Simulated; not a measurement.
# Ionisation of Si: one atom, several choices of exchange strength α

Aim: the ionisation energy of Si ([Ne] 3s2 3p2) to Si⁺ ([Ne] 3s2 3p1) for each choice of exchange strength α, and which comes nearest the tabulated value.

Method: scalar-relativistic Kohn-Sham, spin-unpolarised, spherical densities, point nucleus. Code: a radial shooting solver on a logarithmic mesh, Libxc functionals.

**1. Starting point**

| Property | Result |
| --- | --- |
| element | silicon (Z = 14) |
| charge | 0 |
| electrons | 14 |
| configuration | [Ne] 3s2 3p2 |
| ion | Si⁺, [Ne] 3s2 3p1 |
| choices | α = 0.568; α = 0.667; α = 0.761; α = 0.823; α = 0.915; α = 0.981 |

Outer shells as boxes (Hund's rule):

Si
```
[Ne] core
3s [↑↓]
3p [↑ ][↑ ][  ]
```

Si⁺
```
[Ne] core
3s [↑↓]
3p [↑ ][  ][  ]
```

**2. α = 0.568: Si**

Input:

```text
Z 14
configuration [Ne] 3s2 3p2
relativity scalar-relativistic
functional xalpha 0.568
spin unpolarised
nucleus point
c 137.035999084
```

**3. α = 0.568: Si⁺**

Input:

```text
Z 14
configuration [Ne] 3s2 3p1
relativity scalar-relativistic
functional xalpha 0.568
spin unpolarised
nucleus point
c 137.035999084
```

**4. α = 0.667: Si**

Input:

```text
Z 14
configuration [Ne] 3s2 3p2
relativity scalar-relativistic
functional xalpha 0.667
spin unpolarised
nucleus point
c 137.035999084
```

**5. α = 0.667: Si⁺**

Input:

```text
Z 14
configuration [Ne] 3s2 3p1
relativity scalar-relativistic
functional xalpha 0.667
spin unpolarised
nucleus point
c 137.035999084
```

**6. α = 0.761: Si**

Input:

```text
Z 14
configuration [Ne] 3s2 3p2
relativity scalar-relativistic
functional xalpha 0.761
spin unpolarised
nucleus point
c 137.035999084
```

**7. α = 0.761: Si⁺**

Input:

```text
Z 14
configuration [Ne] 3s2 3p1
relativity scalar-relativistic
functional xalpha 0.761
spin unpolarised
nucleus point
c 137.035999084
```

**8. α = 0.823: Si**

Input:

```text
Z 14
configuration [Ne] 3s2 3p2
relativity scalar-relativistic
functional xalpha 0.823
spin unpolarised
nucleus point
c 137.035999084
```

**9. α = 0.823: Si⁺**

Input:

```text
Z 14
configuration [Ne] 3s2 3p1
relativity scalar-relativistic
functional xalpha 0.823
spin unpolarised
nucleus point
c 137.035999084
```

**10. α = 0.915: Si**

Input:

```text
Z 14
configuration [Ne] 3s2 3p2
relativity scalar-relativistic
functional xalpha 0.915
spin unpolarised
nucleus point
c 137.035999084
```

**11. α = 0.915: Si⁺**

Input:

```text
Z 14
configuration [Ne] 3s2 3p1
relativity scalar-relativistic
functional xalpha 0.915
spin unpolarised
nucleus point
c 137.035999084
```

**12. α = 0.981: Si**

Input:

```text
Z 14
configuration [Ne] 3s2 3p2
relativity scalar-relativistic
functional xalpha 0.981
spin unpolarised
nucleus point
c 137.035999084
```

**13. α = 0.981: Si⁺**

Input:

```text
Z 14
configuration [Ne] 3s2 3p1
relativity scalar-relativistic
functional xalpha 0.981
spin unpolarised
nucleus point
c 137.035999084
```

Q: Predict the outcome of this session. Wanted: for each run, exchange strength α; E(Si); Δ-SCF; −ε(HOMO); <r> HOMO; error.

As calculated:

| exchange strength α | E(Si) (hartree) | Δ-SCF (eV) | −ε(HOMO) (eV) | <r> HOMO (bohr) | error (eV) |
| --- | --- | --- | --- | --- | --- |
| α = 0.568 | -285.04314 | 6.032 | 2.599 | 3.011 | -2.12 |
| α = 0.667 | -287.78180 | 6.770 | 3.200 | 2.878 | -1.38 |
| α = 0.761 | -290.40268 | 7.510 | 3.818 | 2.768 | -0.64 |
| α = 0.823 | -292.14226 | 8.018 | 4.250 | 2.702 | -0.13 |
| α = 0.915 | -294.73955 | 8.802 | 4.927 | 2.611 | +0.65 |
| α = 0.981 | -296.61456 | 9.386 | 5.438 | 2.551 | +1.23 |

**Reading.** The NIST Atomic Spectra Database lists 8.152 eV (measured). The smallest miss is that of α = 0.823 (-0.13 eV), the largest that of α = 0.568 (-2.12 eV). The ionisation energies span 3.35 eV, the total energies of Si 315 eV: most of the change in the total cancels in the difference. α = 2/3 is LDA exchange; there is no correlation term. The tabulated value is met near α = 0.84. Spin polarisation and multiplet splitting are left out, so open shells lie too high by an amount that depends on their filling.

**Sources of the measured values.**

From NIST Atomic Spectra Database: ionisation energy of Si 8.15168 eV.

Time and hardware: 12 timed runs behind this took 0.05 to 0.06 s of wall time each (median 0.05 s), on one thread (processor not recorded).
